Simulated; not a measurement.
**ZnCd3O4: further runs on a relaxed guess**

The task, for ZnCd3O4: compute bands, density of states and charges, tighten the relaxation and compute its phonons.

Method: DFT PBE, scalar-relativistic, plane waves, PAW.

### Step 1. The structure to begin with

The structure is tetragonal, space group P-4m2 (No. 115). The conventional cell has a = 3.517 Å, b = 3.517 Å, c = 10.102 Å, α = 90.00°, β = 90.00°, γ = 90.00°. Zn (site symmetry -4m2) has 4 O at 2.03 Å as nearest neighbours. Cd (site symmetry 2mm) is surrounded by 4 O at 2.22 Å. Around Cd (site symmetry -4m2) lie 4 O at 2.22 Å. Around O (site symmetry 2mm) lie 2 Zn at 2.03 Å and 2 Cd at 2.22 Å. O (site symmetry 2mm) has 4 Cd at 2.22 Å as nearest neighbours.

As a file:

```xyz
8
Lattice="3.5171 0.0000 0.0000 0.0000 3.5171 0.0000 0.0000 0.0000 10.1021" Properties=species:S:1:pos:R:3 pbc="T T T"
Zn    1.7586    1.7586    0.0000
Cd    0.0000    0.0000    7.7463
Cd    0.0000    0.0000    2.3558
Cd    1.7586    1.7586    5.0510
O     1.7586    0.0000    9.0968
O     0.0000    1.7586    1.0053
O     1.7586    0.0000    3.7030
O     0.0000    1.7586    6.3991
```

The cell was relaxed beforehand at this level, from a generated guess; it is a trial structure. At a tolerance of 0.05 Å it has space group P-4m2 (No. 115); it has 15.62 Å³/atom, an uncorrected energy of -1.09 eV/atom over the elements.

### Step 2. Electronic structure at the relaxed geometry

input.yaml

```yaml
crystal:
  lattice:
    - [3.5171178596, 0.0, 0.0]
    - [0.0, 3.5171178596, 0.0]
    - [0.0, 0.0, 10.1020991912]
  atoms:
    - { symbol: Zn, position: [0.5, 0.5, 0.0] }
    - { symbol: Cd, position: [0.0, 0.0, 0.7668006708] }
    - { symbol: Cd, position: [0.0, 0.0, 0.2331993292] }
    - { symbol: Cd, position: [0.5, 0.5, 0.5] }
    - { symbol: O, position: [0.5, 0.0, 0.9004830572] }
    - { symbol: O, position: [0.0, 0.5, 0.0995169428] }
    - { symbol: O, position: [0.5, 0.0, 0.366561361] }
    - { symbol: O, position: [0.0, 0.5, 0.633438639] }
basis:
  ecutwfc: 420
kpoints:
  mp_grid: { grid: [10, 10, 4] }
  band_path:
    path:
      - [[0.0, 0.0, 0.0], [0.0, 0.5, 0.0], [0.5, 0.5, 0.0], [0.0, 0.0, 0.0], [0.0, 0.0, 0.5], [0.0, 0.5, 0.5], [0.5, 0.5, 0.5], [0.0, 0.0, 0.5]]
      - [[0.0, 0.5, 0.0], [0.0, 0.5, 0.5]]
      - [[0.5, 0.5, 0.0], [0.5, 0.5, 0.5]]
    npoints: 14
hamiltonian:
  xc: pbe
scf:
  occupations: { method: gaussian, width: 0.1 }
  n_extra_bands: 20
output:
  forces: true
  stress: true
  eigenvalues: true
  populations: true
  dos: { projected: true, de: 0.02, nscf_kmesh: { grid: [12, 12, 5] } }
  bader: true
```

On the command line:

```
> dft run input.yaml --threads 1 --pin off --max-ram 2560MiB --backend cpu --events-out ev --progress --plain --runs-dir out
```

The program printed:

```text
Warning: RAYON_NUM_THREADS=1 ignored (pool sized by the plan → 1); use --threads N
scf.n_extra_bands = 20 over 48 filled bands (N_el = 96.0): the run solves 68 bands
Engine: dft, x86_64-unknown-linux-gnu
Pseudopotentials: kind: paw
Pseudopotential: Zn, paw, valence charge 12, recommended cutoff 420 eV (normal), Zn.paw
Pseudopotential: Cd, paw, valence charge 20, recommended cutoff 420 eV (normal), Cd.paw
Pseudopotential: O, paw, valence charge 6, recommended cutoff 420 eV (normal), O.paw
Functional definition: PBE
  parameter kappa = 0.804
  parameter beta = 0.06672455060314922
  exchange = pbe_x(kappa = kappa, mu = beta*pi^2/3)
  correlation = pbe_c(beta = beta)
Crystal: 8 atoms, lattice volume = 124.964 Å³
Basis set: ecut = 420 eV, 2429 PW (Γ), exchange–correlation on 48×48×144 points (8 copies of the dense FFT grid, shifted against one another)
Bands: 68, of which v1, the nominal top of the filled ones, is band 48 counted from 1 (47 counted from 0)
Symmetry: 8 space group operations
Space group: P-4m2 (ITA 115), of the structure as read, at distance tolerance 5.0e-5 Å
k-points: 63 of 400 (time reversal used)
Non-local potential: Zn, projectors of the file, l = 0: 2, l = 1: 2, l = 2: 3, l = 3: 1
Non-local potential: Cd, projectors of the file, l = 0: 3, l = 1: 2, l = 2: 2, l = 3: 1
Non-local potential: O, projectors of the file, l = 0: 2, l = 1: 2, l = 2: 1
PAW form: soft (Blöchl's): semilocal exchange-correlation on the pseudo side does not see the compensation charge
PAW one-centre angular grid: Zn, 590 points (default); XC on 64 Gauss nodes
PAW one-centre angular grid: Cd, 590 points (default); XC on 64 Gauss nodes
PAW one-centre angular grid: O, 110 points (default); XC on 64 Gauss nodes
Initial density: superposition of atomic densities (neutral atoms: chi_scale 0, normalization atom), corrected by the library's trained network
Initial wavefunctions: pseudopotential atomic-orbital guess
Functional: x = pbe(κ = 0.804, μ = 0.2195149727645171), c = pbe(β = 0.06672455060314922)
SCF iter   1: F=—  HF=-30350.939627 eV  |F-HF|=—  |Δ(HF+E_count)|=         —  Δρ=9.97e-4  dr2=2.05e-3  ethr=1.77e-3  ⟨swp⟩=5.1  Hψ=15357  notcnv=0  defer=458
preconditioner: auto → Resta (q_TF=auto, 2.611 Å⁻¹)  ε∞=4.2  [insulator: Δε(μ)=0.498 eV  Ē_g=15.716 eV  σ=0.100 eV  W_gap=0.85  n_scr=48 (ndim 8)  ℏωp=28.2 eV  f_vac=0.110  D(μ)=0.14/eV (n_scr^D=0)  ε∞_Penn≈4.2]
SCF iter   2: F=—  HF=-30350.941772 eV  |F-HF|=—  |Δ(HF+E_count)|=   2.15e-3  Δρ=5.45e-4  dr2=4.00e-4  ethr=2.14e-6  ⟨swp⟩=2.4  Hψ=6938  notcnv=0  defer=518
SCF iter   3: F=—  HF=-30350.941963 eV  |F-HF|=—  |Δ(HF+E_count)|=   1.91e-4  Δρ=3.29e-4  dr2=1.81e-4  ethr=4.17e-7  ⟨swp⟩=2.0  Hψ=5649  notcnv=0  defer=518
SCF iter   4: F=—  HF=-30350.941974 eV  |F-HF|=—  |Δ(HF+E_count)|=   1.05e-5  Δρ=9.82e-5  dr2=1.06e-5  ethr=1.88e-7  ⟨swp⟩=2.0  Hψ=4452  notcnv=0  defer=518
SCF iter   5: F=—  HF=-30350.941839 eV  |F-HF|=—  |Δ(HF+E_count)|=   1.35e-4  Δρ=5.58e-5  dr2=3.38e-6  ethr=1.10e-8  ⟨swp⟩=2.0  Hψ=5371  notcnv=0  defer=518
SCF iter   6: F=—  HF=-30350.941839 eV  |F-HF|=—  |Δ(HF+E_count)|=   3.73e-7  Δρ=2.56e-5  dr2=8.50e-7  ethr=3.52e-9  ⟨swp⟩=2.0  Hψ=5073  notcnv=0  defer=518
SCF iter   7: F=-30350.941839 eV  HF=-30350.941839 eV  |F-HF|=8.55e-8  |Δ(HF+E_count)|=   1.40e-7  Δρ=7.76e-6  dr2=8.48e-8  ethr=1.04e-10  ⟨swp⟩=10.0  Hψ=23496  notcnv=0
SCF 1 converged in 7 iterations: F = -30350.941839 eV  dr2 = 8.48e-8
NSCF: frozen V_eff on 129 k-points
NSCF: frozen V_eff on 84 k-points
SCF converged after 7 iterations
Free energy (F): -30350.941839 eV
Harris-Foulkes:  -30350.941839 eV  (|F-HF|=8.55e-8)
Internal energy: -30350.941115 eV  (E = F + TS)
E sigma→0 (E₀):  -30350.941477 eV
Entropy (-TS):   -0.000724 eV (-0.091 meV/atom)
Fermi energy:    8.207721 eV
--- Per-component energies (eV) ---
  E_band       = -1339.388895
  E_kinetic    = 2339.296306
  E_local      = -13097.732767  (includes V_loc(G=0)·N_el)
  E_nonlocal   = 917.154337
  E_hartree    = 5881.089987
  E_xc         = -958.033601
  E_vxc        = -1087.508941  (∫ρ·V_xc dr)
  E_paw        = -14717.452988  (= ΣΔE_a)
  E_vpaw       = -2172.781085  (= ΣTr[D̂ρ^β])
  E_aug_tail   = 0.009181  (compensation charges beyond the density's cutoff)
  E_ewald      = -10715.271569
  E_smearing   = -0.000724  (= −TS)
  E_closure    = -0.000000  (closes the sum)
  Σ components = -30350.941839   (vs F -30350.941839, Δ=0.00e0)
--- Forces (eV/Å), atoms counted from 1 ---
  atom   1  Zn     0.00000000     0.00000000     0.00000000
  atom   2  Cd    -0.00000000     0.00000000     0.00073825
  atom   3  Cd     0.00000000     0.00000000    -0.00073825
  atom   4  Cd     0.00000000     0.00000000     0.00000000
  atom   5  O     -0.00000000     0.00000000    -0.00582354
  atom   6  O     -0.00000000     0.00000000     0.00582354
  atom   7  O     -0.00000000     0.00000000     0.00083516
  atom   8  O     -0.00000000     0.00000000    -0.00083516
  max |Σ_I F_I| component: 2.75e-18 eV/Å
--- Stress (GPa, compression-positive) ---
        0.006563       0.000000       0.000000
        0.000000       0.006563       0.000000
       -0.000000       0.000000       0.031124
  P = ⅓ Tr σ = 0.0148 GPa (0.148 kbar)
--- Band table (eV; the first three rows and the last of 63) ---
  k-point 0: bands = ["-92.0916", "-92.0916", "-92.0826", "-53.1984", "-53.1984", "-53.1931", "-53.1931", "-53.1848", "-53.1848", "-53.1592", "-53.1587", "-53.1527", "-8.8984", "-8.5437", "-8.4891", "-8.3271", "1.0637", "1.1423", "1.2391", "1.2391", "1.3713", "1.4520", "1.4520", "1.5417", "1.7337", "1.7337", "1.8307", "1.8552", "1.9916", "2.0248", "2.0752", "3.1087", "3.1087", "3.2891", "3.3804", "3.9144", "5.0402", "6.0995", "6.2274", "6.2831", "6.2831", "7.1994", "7.1994", "7.4194", "7.4194", "7.9775", "8.0063", "8.1328", "8.1328", "10.8448", "11.0387", "13.2200", "15.3453", "17.4492", "17.5876", "18.9149", "19.9206", "19.9206", "20.1590", "20.1590", "20.2441", "20.2964", "20.2964", "20.5601", "20.7781", "21.3260", "21.3260", "25.8845"]
  k-point 1: bands = ["-92.0916", "-92.0916", "-92.0826", "-53.1984", "-53.1984", "-53.1931", "-53.1931", "-53.1848", "-53.1848", "-53.1592", "-53.1587", "-53.1527", "-8.8948", "-8.5799", "-8.4421", "-8.3415", "1.0452", "1.1728", "1.2380", "1.2380", "1.3769", "1.4525", "1.4525", "1.5228", "1.7353", "1.7353", "1.8290", "1.8591", "1.9922", "2.0238", "2.0757", "3.1058", "3.1058", "3.2565", "3.3983", "3.9144", "5.1326", "5.8077", "6.3409", "6.3409", "6.5463", "6.9796", "6.9796", "7.4381", "7.6401", "7.6401", "8.0757", "8.0757", "8.6301", "10.1289", "11.7420", "13.0014", "15.5169", "16.7479", "18.3337", "19.0172", "19.6981", "19.9399", "19.9399", "20.1628", "20.1628", "20.2498", "20.2691", "20.2691", "21.3157", "21.3157", "21.6611", "24.6973"]
  k-point 2: bands = ["-92.0916", "-92.0916", "-92.0826", "-53.1984", "-53.1984", "-53.1931", "-53.1931", "-53.1848", "-53.1848", "-53.1592", "-53.1587", "-53.1527", "-8.8911", "-8.6017", "-8.3874", "-8.3781", "1.0329", "1.1979", "1.2370", "1.2370", "1.3853", "1.4531", "1.4531", "1.5005", "1.7369", "1.7369", "1.8275", "1.8628", "1.9929", "2.0227", "2.0761", "3.1030", "3.1030", "3.2309", "3.4095", "3.9144", "5.2798", "5.5869", "6.4242", "6.4242", "6.8144", "6.8144", "6.9174", "7.0046", "7.8459", "7.8459", "7.9539", "7.9539", "9.2869", "9.4138", "12.4472", "12.4671", "15.8036", "16.2753", "18.9244", "19.0218", "19.5417", "19.7221", "19.9638", "19.9638", "20.1635", "20.1635", "20.2405", "20.2405", "21.3055", "21.3055", "22.9978", "23.1376"]
  k-point 62: bands = ["-92.0913", "-92.0913", "-92.0824", "-53.2022", "-53.2022", "-53.1969", "-53.1969", "-53.1885", "-53.1885", "-53.1580", "-53.1580", "-53.1525", "-8.4037", "-8.4037", "-8.2922", "-8.2922", "1.2747", "1.2977", "1.3027", "1.5970", "1.5970", "1.7481", "1.9260", "1.9321", "1.9451", "1.9451", "1.9787", "1.9989", "2.0671", "2.3323", "2.3323", "3.2459", "3.3551", "3.7005", "3.8815", "3.8815", "4.1733", "5.2269", "5.3212", "5.3293", "6.0407", "6.0407", "6.2125", "6.2125", "6.2829", "6.2891", "6.4548", "6.5602", "13.6048", "13.6048", "13.9437", "13.9437", "15.2552", "15.3081", "15.3132", "16.4270", "17.4821", "17.9554", "17.9693", "18.1598", "18.1598", "19.1319", "19.9963", "19.9963", "21.4350", "21.7876", "21.8389", "22.2150"]
--- Löwdin populations: 8 sites ---
  site symbol       q [e]
     0     Zn     10.5945
     1     Cd     18.6290
     2     Cd     18.6290
     3     Cd     18.6250
     4      O      7.1977
     5      O      7.1977
     6      O      7.1809
     7      O      7.1809
  spilling = 0.007972 (of n_electrons = 96.000000)
--- Bader charges: 8 sites ---
  site symbol  charge [e]  shift [e]
     0     Zn      1.2011     0.0092
     1     Cd      1.1228     0.0018
     2     Cd      1.1228     0.0018
     3     Cd      1.1260     0.0018
     4      O     -1.1575     0.0037
     5      O     -1.1575     0.0037
     6      O     -1.1288     0.0018
     7      O     -1.1288     0.0018
  estimated error of the sums over rays = 3.6e-4 e
```

It took 3.7 min on 1 thread of Intel Xeon at 2.70GHz, shared host; peak memory 0.91 GiB.

Per atom:

| atom | Löwdin electrons | Bader charge (e) | Bader volume (Å³) |
| --- | --- | --- | --- |
| Zn1 | 10.59 | +1.20 | 12.0 |
| Cd2 | 18.63 | +1.12 | 18.1 |
| Cd3 | 18.63 | +1.12 | 18.1 |
| Cd4 | 18.62 | +1.13 | 18.4 |
| O5 | 7.20 | -1.16 | 14.3 |
| O6 | 7.20 | -1.16 | 14.3 |
| O7 | 7.18 | -1.13 | 14.9 |
| O8 | 7.18 | -1.13 | 14.9 |

The Löwdin counts miss 0.77 of the 96 electrons, which the atomic orbitals do not span, so they are no charges.

From bands.tsv, the levels nearest the Fermi level at the path's corners, in eV from the Fermi level:

```tsv
point	band 45	band 46	band 47	band 48	band 49	band 50	band 51	band 52
Γ	-0.79	-0.23	-0.20	-0.07	-0.07	2.64	2.83	5.01
X	-0.67	-0.67	-0.62	-0.62	4.08	4.12	4.52	4.66
M	-1.82	-1.82	-1.79	-1.65	4.84	4.84	6.61	6.61
Γ	-0.79	-0.23	-0.20	-0.07	-0.07	2.64	2.83	5.01
Z	-0.36	-0.36	-0.25	-0.25	1.08	1.21	4.24	4.26
R	-0.87	-0.67	-0.67	-0.62	4.14	4.15	4.51	4.65
A	-1.93	-1.92	-1.75	-1.65	5.40	5.40	5.74	5.74
Z	-0.36	-0.36	-0.25	-0.25	1.08	1.21	4.24	4.26
X	-0.67	-0.67	-0.62	-0.62	4.08	4.12	4.52	4.66
R	-0.87	-0.67	-0.67	-0.62	4.14	4.15	4.51	4.65
M	-1.82	-1.82	-1.79	-1.65	4.84	4.84	6.61	6.61
A	-1.93	-1.92	-1.75	-1.65	5.40	5.40	5.74	5.74
```

Counts of states by energy window (eV from the Fermi level), total and by projection:

```
from  to  total  Zn 3d  Cd 5s  Cd 4d  O 2p
  -7  -6  27.21   0.20   0.14  24.91  1.80
  -6  -5   4.32   2.08   0.03   1.58  0.54
  -5  -4   7.61   5.91   0.13   0.38  1.03
  -4  -3   4.82   0.60   0.71   0.28  2.90
  -3  -2   4.26   0.39   0.37   0.35  2.83
  -2  -1   8.92   0.45   0.16   0.70  7.18
  -1   0   5.62   0.30   0.03   0.47  4.68
   0   1   0.10   0.00   0.03   0.00  0.04
   1   2   0.40   0.00   0.18   0.00  0.14
   2   3   0.83   0.00   0.41   0.00  0.25
   3   4   1.42   0.00   0.71   0.00  0.34
   4   5   2.24   0.00   0.99   0.00  0.42
   5   6   2.18   0.00   0.62   0.01  0.31
```

Below -7 eV lie 33 or so more states.

### Step 3. Tight relaxation for the response runs, on the response runs' mesh and smearing

input.yaml

```yaml
crystal:
  lattice:
    - [3.5171178596, 0.0, 0.0]
    - [0.0, 3.5171178596, 0.0]
    - [0.0, 0.0, 10.1020991912]
  atoms:
    - { symbol: Zn, position: [0.5, 0.5, 0.0] }
    - { symbol: Cd, position: [0.0, 0.0, 0.7668006708] }
    - { symbol: Cd, position: [0.0, 0.0, 0.2331993292] }
    - { symbol: Cd, position: [0.5, 0.5, 0.5] }
    - { symbol: O, position: [0.5, 0.0, 0.9004830572] }
    - { symbol: O, position: [0.0, 0.5, 0.0995169428] }
    - { symbol: O, position: [0.5, 0.0, 0.366561361] }
    - { symbol: O, position: [0.0, 0.5, 0.633438639] }
basis:
  ecutwfc: 420
kpoints:
  mp_grid: { grid: [10, 10, 4] }
hamiltonian:
  xc: pbe
scf:
  occupations: { method: fermi_dirac, width: 0.15 }
output:
  forces: true
  stress: true
  eigenvalues: true
relax:
  adjacent_minimum: "off"
  f_tol: 0.001
  max_steps: 60
  cell: { stress_tol: 0.01 }
```

On the command line:

```
> dft run input.yaml --threads 1 --pin off --max-ram 2560MiB --backend cpu --events-out ev --progress --plain --runs-dir out
```

The program printed, shortened:

```text
Warning: RAYON_NUM_THREADS=1 ignored (pool sized by the plan → 1); use --threads N
band count auto-derived: 59 (N_el = 96.0; filled up to band 48; 58 by the electrons, moments and atoms)
[...]
[... 5 set-up lines as earlier in the session ...]
[...]
Crystal: 8 atoms, lattice volume = 124.964 Å³
Basis set: ecut = 420 eV, 2429 PW (Γ), exchange–correlation on 48×48×144 points (8 copies of the dense FFT grid, shifted against one another)
Bands: 59, of which v1, the nominal top of the filled ones, is band 48 counted from 1 (47 counted from 0)
[... 1 set-up line as earlier in the session ...]
[...]
  P = ⅓ Tr σ = -0.0004 GPa (-0.004 kbar)
--- Band table (eV; the first three rows and the last of 63) ---
[...]
--- Relaxed structure (3 steps of the walk, 3 accepted, 1 SCFs on fresh bases) ---
  F+E_penalty+E_count = -30350.94890208 eV   max|allowed force component| = 6.060e-4 eV/Å   (the final SCF, on the basis selected at the relaxed cell)
  cell:  # Å, volume = 124.9970 Å³
    - [3.515966622551645, 0.0, 8.662725797427904e-33]
    - [0.0, 3.515966622551645, 0.0]
    - [2.488165559562354e-32, 0.0, 10.111376350646628]
  atoms:
    - { symbol: Zn, position: [0.5, 0.5, -1.676944427534736e-22] }
    - { symbol: Cd, position: [-3.0678806272062467e-33, 0.0, 0.7667121037397836] }
    - { symbol: Cd, position: [-4.351823696044002e-34, 0.0, 0.23328789626021643] }
    - { symbol: Cd, position: [0.5, 0.5, 0.5] }
    - { symbol: O, position: [0.5, 0.0, 0.9004253696026251] }
    - { symbol: O, position: [3.0685223313639337e-33, 0.5, 0.09957463039737482] }
    - { symbol: O, position: [0.5, 0.0, 0.3665768598720404] }
    - { symbol: O, position: [-1.3173116850374535e-33, 0.5, 0.6334231401279595] }
```

Wall time 2.9 min (1 thread of Intel Xeon at 2.70GHz, shared host); peak memory 0.62 GiB.

Step by step:

```csv
step,E - E(step 1) (eV/cell),largest force component (eV/Å),pressure (GPa),volume (Å³)
1,0.0000,0.0055,0.03,124.96
2,0.0001,0.0016,0.00,124.99
3,0.0001,0.0006,0.00,125.00
4,0.0000,0.0006,0.00,125.00
```

Step 1 is the start. Step 4 repeats the geometry before it on a plane-wave basis chosen anew for that cell, so its energy need not be comparable with the rows above.

|  | before | after | change |
| --- | --- | --- | --- |
| a (Å) | 3.517 | 3.516 | 0.0 % |
| b (Å) | 3.517 | 3.516 | 0.0 % |
| c (Å) | 10.102 | 10.111 | +0.1 % |
| volume (Å³/atom) | 15.62 | 15.62 | 0.0 % |
| shortest distance (Å) | 2.026 | 2.026 | 0.0 % |
| space group (0.01 Å) | P-4m2 | P-4m2 | same |

Forces and stress were held to the start's 8 operations: a distortion of lower symmetry was not tested.

### Step 4. Variant: mp_grid.shift [0.5, 0.5, 0.5], lower_state_search off

input.yaml

```yaml
crystal:
  lattice:
    - [3.5159666226, 0.0, 0.0]
    - [0.0, 3.5159666226, 0.0]
    - [0.0, 0.0, 10.1113763506]
  atoms:
    - { symbol: Zn, position: [0.5, 0.5, 0.0] }
    - { symbol: Cd, position: [0.0, 0.0, 0.7667121037] }
    - { symbol: Cd, position: [0.0, 0.0, 0.2332878963] }
    - { symbol: Cd, position: [0.5, 0.5, 0.5] }
    - { symbol: O, position: [0.5, 0.0, 0.9004253696] }
    - { symbol: O, position: [0.0, 0.5, 0.0995746304] }
    - { symbol: O, position: [0.5, 0.0, 0.3665768599] }
    - { symbol: O, position: [0.0, 0.5, 0.6334231401] }
basis:
  ecutwfc: 420
kpoints:
  mp_grid: { grid: [10, 10, 4], shift: [0.5, 0.5, 0.5] }
hamiltonian:
  xc: pbe
scf:
  occupations: { method: fermi_dirac, width: 0.15 }
  lower_state_search: "off"
output:
  forces: true
  eigenvalues: true
  stress: true
```

On the command line:

```
> dft run input.yaml --threads 1 --pin off --max-ram 2560MiB --backend cpu --events-out ev --progress --plain --runs-dir out
```

The program printed, shortened:

```text
Warning: RAYON_NUM_THREADS=1 ignored (pool sized by the plan → 1); use --threads N
band count auto-derived: 59 (N_el = 96.0; filled up to band 48; 58 by the electrons, moments and atoms)
[...]
[... 5 set-up lines as earlier in the session ...]
[...]
Crystal: 8 atoms, lattice volume = 124.997 Å³
Basis set: ecut = 420 eV, 2429 PW (Γ), exchange–correlation on 48×48×144 points (8 copies of the dense FFT grid, shifted against one another)
Bands: 59, of which v1, the nominal top of the filled ones, is band 48 counted from 1 (47 counted from 0)
[... 1 set-up line as earlier in the session ...]
[...]
SCF converged after 8 iterations
Free energy (F): -30350.948724 eV
[...]
E sigma→0 (E₀):  -30350.937303 eV
Entropy (-TS):   -0.022842 eV (-2.855 meV/atom)
Fermi energy:    8.577989 eV
[...]
--- Forces (eV/Å), atoms counted from 1 ---
  atom   1  Zn     0.00000000     0.00000000     0.00000000
  atom   2  Cd    -0.00000000     0.00000000     0.00009570
  atom   3  Cd    -0.00000000     0.00000000    -0.00009570
  atom   4  Cd    -0.00000000     0.00000000     0.00000000
  atom   5  O     -0.00000000     0.00000000     0.00012815
  atom   6  O     -0.00000000     0.00000000    -0.00012815
  atom   7  O     -0.00000000     0.00000000     0.00017298
  atom   8  O     -0.00000000     0.00000000    -0.00017298
[...]
--- Stress (GPa, compression-positive) ---
       -0.001625       0.000000       0.000000
        0.000000      -0.001625       0.000000
        0.000000       0.000000       0.003920
  P = ⅓ Tr σ = 0.0002 GPa (0.002 kbar)
--- Band table (eV; the first three rows and the last of 30) ---
[...]
```

Wall time 17 s (1 thread of Intel Xeon at 2.70GHz, shared host); peak memory 0.47 GiB.

| run | ending | energy change | pressure (GPa) | gap (eV) | force (eV/Å) | cycles | time |
| --- | --- | --- | --- | --- | --- | --- | --- |
| step 3 | converged | 0 | 0.0 | 0.00 | 0.00 | 26 | 2.9 min |
| variant | converged | 0.0 meV/atom | 0.0 | 0.54 | 0.00 | 8 | 17 s |

Changing the k-point mesh and search for lower states moves the energy by 0.0 meV/atom, and a gap of 0.54 eV opens on the mesh. A gap read on a mesh depends on which points the mesh holds, and a coarse mesh shifts the density too.

(Continued in part 2 of 2.)
